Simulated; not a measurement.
**TaTiF4: one candidate of a structure search**

The task: take a trial cell of TaTiF4 to zero force and stress.

Program: an electronic-structure code. Level of theory: DFT PBE, scalar-relativistic, plane waves, PAW. These are calculated values, not measurements.

### Step 1. The structure to begin with

Symmetry: F-43m, No. 216, cubic system. The conventional cell has a = 6.617 Å, b = 6.617 Å, c = 6.617 Å, α = 90.00°, β = 90.00°, γ = 90.00°. Ti (site symmetry -43m) has 12 F at 2.75 Å and 4 Ta at 2.87 Å as nearest neighbours. Ta (site symmetry -43m) is surrounded by 12 F at 2.74 Å and 4 Ti at 2.87 Å. F (site symmetry 3m) is surrounded by 6 F at 2.32 to 2.36 Å and 3 Ta at 2.74 Å and 3 Ti at 2.75 Å.

Structure file:

```cif
data_structure
_symmetry_space_group_name_H-M 'F-43m'
_symmetry_Int_Tables_number 216
_cell_length_a 6.6166
_cell_length_b 6.6166
_cell_length_c 6.6166
_cell_angle_alpha 90.000
_cell_angle_beta 90.000
_cell_angle_gamma 90.000
_cell_volume 289.67
loop_
_atom_site_label
_atom_site_type_symbol
_atom_site_symmetry_multiplicity
_atom_site_Wyckoff_symbol
_atom_site_fract_x
_atom_site_fract_y
_atom_site_fract_z
_atom_site_occupancy
Ti1 Ti 4 b 0.50000 0.00000 0.00000 1
Ta1 Ta 4 d 0.25000 0.25000 0.75000 1
F1 F 16 e 0.12383 0.37617 0.37617 1
```

A structure generator made this guess: species swapped into a database cell of DyCdNi4 (F-43m, No. 216), with Ti on the Dy sites, Ta on the Cd sites and F on the Ni sites. Its size is a rough estimate.

### Step 2. The guess as it stands, on a coarse mesh

input.yaml reads:

```yaml
crystal:
  lattice:
    - [0.0, 3.30828552, 3.30828552]
    - [3.30828552, 0.0, 3.30828552]
    - [3.30828552, 3.30828552, 0.0]
  atoms:
    - { symbol: Ti, position: [0.5, 0.5, 0.5], spin: 1.0 }
    - { symbol: Ta, position: [0.25, 0.25, 0.25] }
    - { symbol: F, position: [0.87617178, 0.37148467, 0.87617178] }
    - { symbol: F, position: [0.87617178, 0.87617178, 0.37148467] }
    - { symbol: F, position: [0.87617178, 0.87617178, 0.87617178] }
    - { symbol: F, position: [0.37148467, 0.87617178, 0.87617178] }
basis:
  ecutwfc: 420
kpoints:
  mp_grid: { grid: [4, 4, 4] }
hamiltonian:
  xc: pbe
scf:
  occupations: { method: gaussian, width: 0.1 }
  lower_state_search: "off"
output:
  forces: true
  stress: true
  eigenvalues: true
  populations: true
magnetization:
  spin_polarized: true
```

The run is started by

```sh
> dft run input.yaml --threads 1 --pin off --max-ram 2560MiB --backend cpu --events-out ev --progress --plain --runs-dir out
```

What it wrote, cut to the lines that bear on the results:

```text
Warning: RAYON_NUM_THREADS=1 ignored (pool sized by the plan → 1); use --threads N
[...]
Pseudopotentials: kind: paw
Pseudopotential: Ti, paw, valence charge 12, recommended cutoff 420 eV (normal), Ti.paw
Pseudopotential: Ta, paw, valence charge 13, recommended cutoff 420 eV (normal), Ta.paw
Pseudopotential: F, paw, valence charge 7, recommended cutoff 420 eV (normal), F.paw
Functional definition: PBE
[...]
Crystal: 6 atoms, lattice volume = 72.417 Å³
Basis set: ecut = 420 eV, 1411 PW (Γ), exchange–correlation on 64×64×64 points (8 copies of the dense FFT grid, shifted against one another)
Bands: 33, of which v1, the nominal top of the filled ones, is band 27 counted from 1 (26 counted from 0)
Symmetry: 24 space group operations
Space group: F-43m (ITA 216), of the structure as read, at distance tolerance 4.2e-5 Å
Magnetic group: BNS 216.74 (UNI 1576), of the structure as read, at distance tolerance 4.2e-5 Å
k-points: 8 of 64 (time reversal used)
[...]
Starting moments: Σ|m| = 1 μB on 1 of 6 sites
[...]
SCF iter   1: F=—  HF=-15706.644214 eV  |F-HF|=—  |Δ(HF+E_count)|=         —  Δρ=4.53e-1 (↑4.20e-1 ↓4.53e-1)  dr2=8.42e2  dr2_m=4.77e-1  M=0.151 μB ∫|m|=0.200 μB  β_m=0.30  ethr=3.10e-3  ⟨swp⟩=5.4  Hψ=2174  notcnv=0
[...]
spin=Collinear: Kerker preconditioning applied to the charge; magnetization (m = ρ↑ − ρ↓) channel mixes plain (no charge-response kernel on spin).
[...]
SCF converged after 19 iterations
Magnetization: 1.3217 μB (27.1608 up, 25.8392 down)
Absolute magnetization: 1.3244 μB (∫|ρ↑−ρ↓|, with the PAW one-centre terms)
Spin contamination: 0.0067 ħ² per cell (⟨S²⟩ above its minimum at these occupations)
Per-site moments (μB) at R_I (Å): [(0.49321627768539966, 1.1325001676752668), (0.3714889565176699, 1.13057161860371), (0.02798991978162946, 0.9559200371144809), (0.027989919781629628, 0.9559200371144809), (0.027989919781629714, 0.9559200371144809), (0.027989919781629548, 0.9559200371144809)]
Free energy (F): -15658.428763 eV
[...]
E sigma→0 (E₀):  -15658.406486 eV
Entropy (-TS):   -0.044554 eV (-7.426 meV/atom)
Fermi energy:    10.054217 eV
[...]
--- Forces (eV/Å), atoms counted from 1 ---
  atom   1  Ti     0.00000000    -0.00000000     0.00000000
  atom   2  Ta    -0.00000000     0.00000000     0.00000000
  atom   3  F      0.14826569    -0.14826569     0.14826569
  atom   4  F      0.14826569     0.14826569    -0.14826569
  atom   5  F     -0.14826569    -0.14826569    -0.14826569
  atom   6  F     -0.14826569     0.14826569     0.14826569
[...]
--- Stress (GPa, compression-positive) ---
       -8.953112      -0.000000       0.000000
        0.000000      -8.953112      -0.000000
        0.000000      -0.000000      -8.953112
  P = ⅓ Tr σ = -8.9531 GPa (-89.531 kbar)
--- Band table (eV; the first three rows and the last of 16) ---
[...]
--- Löwdin populations: 6 sites ---
  site symbol       q [e]    m [muB]
     0     Ti     11.0187     0.6143
     1     Ta     11.8718     0.5442
     2      F      7.4603     0.0309
     3      F      7.4603     0.0309
     4      F      7.4603     0.0309
     5      F      7.4603     0.0309
  spilling = 0.005064 (of n_electrons = 53.000000)
```

Wall time 7.9 s (1 thread of Intel Xeon Platinum 8259CL at 2.50GHz (Skylake/Cascade Lake), shared host); peak memory 0.4 GiB.

Site by site:

```
atom  moment in the atom's sphere (μB)  Löwdin electrons
 Ti1                              0.49             11.02
 Ta2                              0.37             11.87
  F3                              0.03              7.46
  F4                              0.03              7.46
  F5                              0.03              7.46
  F6                              0.03              7.46
```

The Löwdin counts miss 0.27 of the 53 electrons, which the atomic orbitals do not span, so they are no charges.

From the probe: pressure -9.0 GPa, largest force 0.26 eV/Å, gap on this mesh none (metal). A cheap, loose relaxation comes first.

### Step 3. Coarse relaxation

Edit input.yaml of step 2 so:

```diff
@@ -28 +28,6 @@
   spin_polarized: true
+relax:
+  adjacent_minimum: "off"
+  f_tol: 0.04
+  max_steps: 70
+  cell: { stress_tol: 0.4 }
```

The run is started by

```sh
> dft run input.yaml --threads 1 --pin off --max-ram 2560MiB --backend cpu --events-out ev --progress --plain --runs-dir out
```

What it wrote:

```text
Warning: RAYON_NUM_THREADS=1 ignored (pool sized by the plan → 1); use --threads N
Engine: dft, x86_64-unknown-linux-gnu
[... 5 set-up lines as earlier in the session ...]
  parameter kappa = 0.804
  parameter beta = 0.06672455060314922
  exchange = pbe_x(kappa = kappa, mu = beta*pi^2/3)
  correlation = pbe_c(beta = beta)
Crystal: 6 atoms, lattice volume = 72.417 Å³
Basis set: ecut = 420 eV, 1411 PW (Γ), exchange–correlation on 64×64×64 points (8 copies of the dense FFT grid, shifted against one another)
Bands: 33, of which v1, the nominal top of the filled ones, is band 27 counted from 1 (26 counted from 0)
[... 2 set-up lines as earlier in the session ...]
Magnetic group: BNS 216.74 (UNI 1576), of the structure as read, at distance tolerance 4.2e-5 Å
k-points: 8 of 64 (time reversal used)
Non-local potential: Ti, projectors of the file, l = 0: 3, l = 1: 2, l = 2: 3, l = 3: 1
Non-local potential: Ta, projectors of the file, l = 0: 3, l = 1: 2, l = 2: 2, l = 3: 1
Non-local potential: F, projectors of the file, l = 0: 2, l = 1: 2, l = 2: 1
PAW form: soft (Blöchl's): semilocal exchange-correlation on the pseudo side does not see the compensation charge
PAW one-centre angular grid: Ti, 590 points (default); XC on 64 Gauss nodes
PAW one-centre angular grid: Ta, 590 points (default); XC on 64 Gauss nodes
PAW one-centre angular grid: F, 110 points (default); XC on 64 Gauss nodes
Initial density: superposition of atomic densities (chi_scale 0.1, normalization cell, long waves kept (reshape's long-wave potential 0.03 eV rms))
Starting moments: Σ|m| = 1 μB on 1 of 6 sites
Initial wavefunctions: pseudopotential atomic-orbital guess
Functional: x = pbe(κ = 0.804, μ = 0.2195149727645171), c = pbe(β = 0.06672455060314922)
SCF iter   1: F=—  HF=-15706.644215 eV  |F-HF|=—  |Δ(HF+E_count)|=         —  Δρ=4.53e-1 (↑4.20e-1 ↓4.53e-1)  dr2=8.42e2  dr2_m=4.77e-1  M=0.151 μB ∫|m|=0.200 μB  β_m=0.30  ethr=3.10e-3  ⟨swp⟩=5.5  Hψ=2176  notcnv=0
preconditioner: auto → Kerker (q_TF=auto, 2.590 Å⁻¹)  [metal: Δε(μ)=0.055 eV  Ē_g=7.314 eV  σ=0.100 eV  W_gap=0.30  n_scr=14 (ndim 8)  ℏωp=26.5 eV  f_vac=0.000  D(μ)=4.01/eV (n_scr^D=50)]
spin=Collinear: Kerker preconditioning applied to the charge; magnetization (m = ρ↑ − ρ↓) channel mixes plain (no charge-response kernel on spin).
SCF iter   2: F=—  HF=-15673.901849 eV  |F-HF|=—  |Δ(HF+E_count)|=    3.27e1  Δρ=1.81e-1 (↑1.81e-1 ↓1.55e-1)  dr2=6.35e1  dr2_m=3.24e-1  M=0.442 μB ∫|m|=0.442 μB  β_m=0.30  ethr=3.10e-3  ⟨swp⟩=6.4  Hψ=1719  notcnv=0  defer=17
SCF iter   3: F=—  HF=-15662.834621 eV  |F-HF|=—  |Δ(HF+E_count)|=    1.11e1  Δρ=1.08e-1 (↑1.08e-1 ↓8.98e-2)  dr2=2.47e1  dr2_m=1.50e-1  M=0.933 μB ∫|m|=0.933 μB  β_m=0.30  ethr=3.10e-3  ⟨swp⟩=5.1  Hψ=1467  notcnv=0  defer=16
SCF iter   4: F=—  HF=-15659.523465 eV  |F-HF|=—  |Δ(HF+E_count)|=    3.31e0  Δρ=6.00e-2 (↑6.00e-2 ↓5.18e-2)  dr2=1.40e1  dr2_m=2.21e-2  M=0.832 μB ∫|m|=0.832 μB  β_m=1.00  ethr=3.10e-3  ⟨swp⟩=4.3  Hψ=1289  notcnv=0  defer=19
SCF iter   5: F=—  HF=-15658.581792 eV  |F-HF|=—  |Δ(HF+E_count)|=   9.42e-1  Δρ=2.84e-2 (↑2.84e-2 ↓2.60e-2)  dr2=2.76e0  dr2_m=4.65e-3  M=0.918 μB ∫|m|=0.919 μB  β_m=1.00  ethr=3.10e-3  ⟨swp⟩=2.3  Hψ=755  notcnv=0  defer=19
SCF iter   6: F=—  HF=-15658.599728 eV  |F-HF|=—  |Δ(HF+E_count)|=   1.79e-2  Δρ=2.67e-2 (↑2.67e-2 ↓1.48e-2)  dr2=2.07e0  dr2_m=2.58e-2  M=0.916 μB ∫|m|=0.917 μB  β_m=0.30  ethr=3.10e-3  ⟨swp⟩=3.2  Hψ=830  notcnv=0  defer=16
SCF iter   7: F=—  HF=-15658.474399 eV  |F-HF|=—  |Δ(HF+E_count)|=   1.25e-1  Δρ=1.48e-2 (↑1.48e-2 ↓8.15e-3)  dr2=6.35e-1  dr2_m=8.96e-3  M=0.935 μB ∫|m|=0.936 μB  β_m=0.30  ethr=3.10e-3  ⟨swp⟩=2.5  Hψ=644  notcnv=0  defer=16
SCF iter   8: F=—  HF=-15658.422391 eV  |F-HF|=—  |Δ(HF+E_count)|=   5.20e-2  Δρ=2.87e-3 (↑2.87e-3 ↓2.48e-3)  dr2=5.66e-3  dr2_m=1.48e-3  M=0.974 μB ∫|m|=0.976 μB  β_m=0.30  ethr=1.20e-3  ⟨swp⟩=2.9  Hψ=676  notcnv=0  defer=16
Mixer restart at iter 8: flushing history
spin-set hold released at iteration 8 (site moments contracting): the magnetisation degrees of freedom join the quasi-Newton model from the next iteration; the mixer history was flushed
SCF iter   9: F=—  HF=-15658.423757 eV  |F-HF|=—  |Δ(HF+E_count)|=   1.37e-3  Δρ=2.18e-3 (↑2.18e-3 ↓1.94e-3)  dr2=2.76e-3  dr2_m=1.10e-3  M=1.000 μB ∫|m|=1.001 μB  β_m=0.65  ethr=1.07e-5  ⟨swp⟩=2.2  Hψ=653  notcnv=0  defer=16
SCF iter  10: F=—  HF=-15658.426932 eV  |F-HF|=—  |Δ(HF+E_count)|=   3.17e-3  Δρ=1.71e-3 (↑1.71e-3 ↓1.03e-3)  dr2=4.74e-3  dr2_m=5.58e-4  M=1.077 μB ∫|m|=1.079 μB  β_m=0.63  ethr=5.20e-6  ⟨swp⟩=2.4  Hψ=985  notcnv=0  defer=16
SCF iter  11: F=—  HF=-15658.427290 eV  |F-HF|=—  |Δ(HF+E_count)|=   3.59e-4  Δρ=9.18e-4 (↑8.09e-4 ↓9.18e-4)  dr2=1.45e-3  dr2_m=3.11e-4  M=1.105 μB ∫|m|=1.107 μB  β_m=0.65  ethr=5.20e-6  ⟨swp⟩=2.8  Hψ=789  notcnv=0  defer=16
SCF iter  12: F=—  HF=-15658.427872 eV  |F-HF|=—  |Δ(HF+E_count)|=   5.81e-4  Δρ=6.95e-4 (↑5.64e-4 ↓6.95e-4)  dr2=2.43e-4  dr2_m=2.02e-4  M=1.146 μB ∫|m|=1.149 μB  β_m=0.79  ethr=2.74e-6  ⟨swp⟩=2.3  Hψ=671  notcnv=0  defer=16
SCF iter  13: F=—  HF=-15658.428457 eV  |F-HF|=—  |Δ(HF+E_count)|=   5.85e-4  Δρ=3.78e-4 (↑2.32e-4 ↓3.78e-4)  dr2=4.76e-5  dr2_m=5.75e-5  M=1.204 μB ∫|m|=1.206 μB  β_m=0.89  ethr=4.59e-7  ⟨swp⟩=3.0  Hψ=955  notcnv=0  defer=16
SCF iter  14: F=—  HF=-15658.428694 eV  |F-HF|=—  |Δ(HF+E_count)|=   2.37e-4  Δρ=1.94e-4 (↑1.79e-4 ↓1.94e-4)  dr2=4.07e-5  dr2_m=1.72e-5  M=1.259 μB ∫|m|=1.261 μB  β_m=0.95  ethr=8.98e-8  ⟨swp⟩=3.1  Hψ=1011  notcnv=0  defer=16
SCF iter  15: F=—  HF=-15658.428745 eV  |F-HF|=—  |Δ(HF+E_count)|=   5.07e-5  Δρ=1.46e-4 (↑1.46e-4 ↓7.47e-5)  dr2=8.28e-6  dr2_m=7.85e-6  M=1.300 μB ∫|m|=1.303 μB  β_m=0.97  ethr=7.68e-8  ⟨swp⟩=2.4  Hψ=949  notcnv=0  defer=16
SCF iter  16: F=—  HF=-15658.428760 eV  |F-HF|=—  |Δ(HF+E_count)|=   1.54e-5  Δρ=8.82e-5 (↑8.82e-5 ↓2.75e-5)  dr2=6.71e-6  dr2_m=2.05e-6  M=1.316 μB ∫|m|=1.319 μB  β_m=0.99  ethr=1.56e-8  ⟨swp⟩=3.0  Hψ=971  notcnv=0  defer=16
SCF iter  17: F=—  HF=-15658.428763 eV  |F-HF|=—  |Δ(HF+E_count)|=   2.57e-6  Δρ=1.15e-5 (↑1.15e-5 ↓1.02e-5)  dr2=2.96e-7  dr2_m=1.84e-8  M=1.323 μB ∫|m|=1.325 μB  β_m=0.99  ethr=1.27e-8  ⟨swp⟩=2.9  Hψ=892  notcnv=0  defer=16
SCF iter  18: F=—  HF=-15658.428763 eV  |F-HF|=—  |Δ(HF+E_count)|=   6.17e-8  Δρ=8.16e-6 (↑8.16e-6 ↓2.37e-6)  dr2=1.00e-7  dr2_m=1.01e-8  M=1.322 μB ∫|m|=1.324 μB  β_m=1.00  ethr=1.89e-10  ⟨swp⟩=11.4  Hψ=2381  notcnv=0
SCF iter  19: F=-15658.428763 eV  HF=-15658.428763 eV  |F-HF|=9.97e-10  |Δ(HF+E_count)|=   9.31e-9  Δρ=1.15e-6 (↑7.19e-7 ↓1.15e-6)  dr2=1.99e-9  dr2_m=2.87e-10  M=1.322 μB ∫|m|=1.324 μB  ethr=1.89e-10  ⟨swp⟩=3.5  Hψ=1499  notcnv=0
SCF 1 converged in 19 iterations: F = -15658.428763 eV  dr2 = 1.99e-9
relax step   1: F+E_penalty+E_count = -15658.42876267 eV  Δ(F+E_penalty+E_count) = +0.000e0 eV  max|allowed force component| = 1.483e-1 eV/Å  Δτ_max = 0.0000 Å  P = -8.953 GPa  Ω = 72.417 Å³  (19 SCF iters, dr2 threshold 1.00e-7 eV, accepted)
[... 21 lines left out ...]
relax step   2: F+E_penalty+E_count = -15658.63240930 eV  Δ(F+E_penalty+E_count) = -2.036e-1 eV  max|allowed force component| = 1.813e-1 eV/Å  Δτ_max = 0.0218 Å  P = +4.452 GPa  Ω = 64.095 Å³  energy of the carried Pulay correction = +3.922e-2 eV  (11 SCF iters, dr2 threshold 6.00e-7 eV, accepted)
[... 17 lines left out ...]
relax step   3: F+E_penalty+E_count = -15658.65646572 eV  Δ(F+E_penalty+E_count) = -2.406e-2 eV  max|allowed force component| = 1.548e-2 eV/Å  Δτ_max = 0.0110 Å  P = +0.210 GPa  Ω = 66.059 Å³  energy of the carried Pulay correction = +2.954e-2 eV  (10 SCF iters, dr2 threshold 6.00e-7 eV, accepted)
[... 12 lines left out ...]
relax step   4: F+E_penalty+E_count = -15658.64086390 eV  Δ(F+E_penalty+E_count) = +1.560e-2 eV  max|allowed force component| = 1.551e-2 eV/Å  Δτ_max = 0.0000 Å  P = -0.402 GPa  Ω = 66.059 Å³  stress off target by 4.02e-1 GPa  SCF on the basis re-selected at this cell (its energy is not comparable with the rows above)  (7 SCF iters)
[... 16 lines left out ...]
relax step   5: F+E_penalty+E_count = -15658.64206953 eV  Δ(F+E_penalty+E_count) = -1.206e-3 eV  max|allowed force component| = 9.184e-5 eV/Å  Δτ_max = 0.0009 Å  P = +0.004 GPa  Ω = 65.860 Å³  energy of the carried Pulay correction = +9.084e-4 eV  (8 SCF iters, dr2 threshold 4.04e-7 eV, accepted)
[... 9 lines left out ...]
relax step   6: F+E_penalty+E_count = -15658.64206953 eV  Δ(F+E_penalty+E_count) = -1.004e-9 eV  max|allowed force component| = 9.501e-5 eV/Å  Δτ_max = 0.0000 Å  P = -0.013 GPa  Ω = 65.860 Å³  stress off target by 1.27e-2 GPa  SCF on the basis re-selected at this cell (its energy is not comparable with the rows above)  (4 SCF iters)
basis re-selected at this cell: Δ(F+E_penalty+E_count) = -1.004e-9 eV, ΔP = -0.017 GPa vs the last step (what re-selecting the basis moved, of the pressure what is left beyond the Pulay correction that the steps carried, after the strain that the cell walked since its last selection, with what the two solves' SCF thresholds leave and, on support functions, any second-order correction that the steps lacked; it is no measure of the basis error at this ecutwfc). This SCF's stress stands 1.27e-2 GPa from its target on what of the cell is left free (relax.cell.stress_tol is 4.00e-1 GPa) and its largest allowed force component is 9.50e-5 eV/Å (relax.f_tol is 4.00e-2 eV/Å): within both
SCF converged after 4 iterations
Magnetization: 0.5105 μB (26.7553 up, 26.2447 down)
Absolute magnetization: 0.5119 μB (∫|ρ↑−ρ↓|, with the PAW one-centre terms)
Spin contamination: 0.0014 ħ² per cell (⟨S²⟩ above its minimum at these occupations)
Per-site moments (μB) at R_I (Å): [(0.20100101894032937, 1.0963995327454574), (0.1434952831550692, 1.096171245603405), (0.010025130746080678, 0.9338443972525067), (0.010025130746080538, 0.9338443972525067), (0.010025130746080585, 0.9338443972525068), (0.01002513074608054, 0.9338443972525067)]
Free energy (F): -15658.642070 eV
Harris-Foulkes:  -15658.642070 eV  (|F-HF|=1.04e-10)
Internal energy: -15658.608565 eV  (E = F + TS)
E sigma→0 (E₀):  -15658.625317 eV
Entropy (-TS):   -0.033505 eV (-5.584 meV/atom)
Fermi energy:    11.634733 eV
--- Per-component energies (eV) ---
  E_band       = -331.800129
  E_kinetic    = 1461.591894
  E_local      = -3094.268550  (includes V_loc(G=0)·N_el)
  E_nonlocal   = 318.864254
  E_hartree    = 1129.190422
  E_xc         = -631.092469
  E_vxc        = -729.924105  (∫ρ·V_xc dr)
  E_paw        = -10245.023440  (= ΣΔE_a)
  E_vpaw       = -546.453275  (= ΣTr[D̂ρ^β])
  E_aug_tail   = 0.008369  (compensation charges beyond the density's cutoff)
  E_ewald      = -4597.879045
  E_smearing   = -0.033505  (= −TS)
  E_closure    = 0.000000  (closes the sum)
  Σ components = -15658.642070   (vs F -15658.642070, Δ=0.00e0)
--- Forces (eV/Å), atoms counted from 1 ---
  atom   1  Ti     0.00000000    -0.00000000    -0.00000000
  atom   2  Ta    -0.00000000    -0.00000000     0.00000000
  atom   3  F     -0.00009501     0.00009501    -0.00009501
  atom   4  F     -0.00009501    -0.00009501     0.00009501
  atom   5  F      0.00009501     0.00009501     0.00009501
  atom   6  F      0.00009501    -0.00009501    -0.00009501
  max |Σ_I F_I| component: 4.11e-17 eV/Å
--- Stress (GPa, compression-positive) ---
       -0.012652       0.000000       0.000000
        0.000000      -0.012652      -0.000000
        0.000000      -0.000000      -0.012652
  P = ⅓ Tr σ = -0.0127 GPa (-0.127 kbar)
--- Band table (eV; the first three rows and the last of 16) ---
  k-point 0 ↑: bands = ["-57.2894", "-45.3758", "-23.7544", "-23.7544", "-23.7544", "-21.6503", "-21.6503", "-21.6503", "-12.4402", "-10.4370", "-10.4370", "-10.4370", "4.7857", "5.1459", "5.1459", "5.1459", "5.4205", "5.4205", "9.0342", "9.0342", "9.0342", "10.2454", "10.4303", "10.4303", "10.4303", "11.1839", "11.1839", "11.1839", "13.2339", "13.2339", "14.5421", "14.5421", "14.5421"]
[... 3 lines left out ...]
--- Relaxed structure (4 steps of the walk, 4 accepted, 2 SCFs on fresh bases) ---
  F+E_penalty+E_count = -15658.64206953 eV   max|allowed force component| = 9.501e-5 eV/Å   (the final SCF, on the basis selected at the relaxed cell)
  cell:  # Å, volume = 65.8597 Å³
    - [-7.1340295286853116e-34, 3.205259872951702, 3.205259872951702]
    - [3.205259872951702, 6.114191580701905e-34, 3.205259872951702]
    - [3.205259872951702, 3.205259872951702, -7.133775302488007e-34]
  atoms:
    - { symbol: Ti, position: [0.5, 0.5, 0.5] }
    - { symbol: Ta, position: [0.24999999999999992, 0.24999999999999992, 0.24999999999999992] }
    - { symbol: F, position: [0.8751431629629984, 0.3745705111110045, 0.8751431629629985] }
    - { symbol: F, position: [0.8751431629629984, 0.8751431629629984, 0.3745705111110045] }
    - { symbol: F, position: [0.8751431629629984, 0.8751431629629984, 0.8751431629629984] }
    - { symbol: F, position: [0.3745705111110045, 0.8751431629629984, 0.8751431629629985] }
--- Löwdin populations: 6 sites ---
  site symbol       q [e]    m [muB]
     0     Ti     11.0531     0.2452
     1     Ta     11.9046     0.2103
     2      F      7.4478     0.0107
     3      F      7.4478     0.0107
     4      F      7.4478     0.0107
     5      F      7.4478     0.0107
  spilling = 0.004739 (of n_electrons = 53.000000)
```

It took 28 s on 1 thread of Intel Xeon Platinum 8259CL at 2.50GHz (Skylake/Cascade Lake), shared host; peak memory 0.41 GiB.

Step by step:

| step | E - E(step 1) (eV/cell) | largest force component (eV/Å) | pressure (GPa) | volume (Å³) |
| --- | --- | --- | --- | --- |
| 1 | 0.0000 | 0.1483 | -8.95 | 72.42 |
| 2 | -0.2036 | 0.1813 | 4.45 | 64.09 |
| 3 | -0.2277 | 0.0155 | 0.21 | 66.06 |
| 4 | -0.2121 | 0.0155 | -0.40 | 66.06 |
| 5 | -0.2133 | 0.0001 | 0.00 | 65.86 |
| 6 | -0.2133 | 0.0001 | -0.01 | 65.86 |

Step 1 is the start. Steps 4, 6 each repeat the geometry before them on a plane-wave basis chosen anew, so the energy can jump there without any move.

Lengths and angles in the start's conventional setting:

|  | before | after | change |
| --- | --- | --- | --- |
| a (Å) | 6.617 | 6.411 | -3.1 % |
| b (Å) | 6.617 | 6.411 | -3.1 % |
| c (Å) | 6.617 | 6.411 | -3.1 % |
| volume (Å³/atom) | 12.07 | 10.98 | -9.1 % |
| shortest distance (Å) | 2.317 | 2.264 | -2.3 % |
| space group (0.01 Å) | F-43m | F-43m | same |

The run keeps the 24 symmetry operations of the start, so it could not have lowered the symmetry.

By site:

```
atom  moment in the atom's sphere (μB)  Löwdin electrons
 Ti1                              0.20             11.05
 Ta2                              0.14             11.90
  F3                              0.01              7.45
  F4                              0.01              7.45
  F5                              0.01              7.45
  F6                              0.01              7.45
```

The Löwdin counts miss 0.25 of the 53 electrons, which the atomic orbitals do not span, so they are no charges.

(Continued in part 2 of 2.)
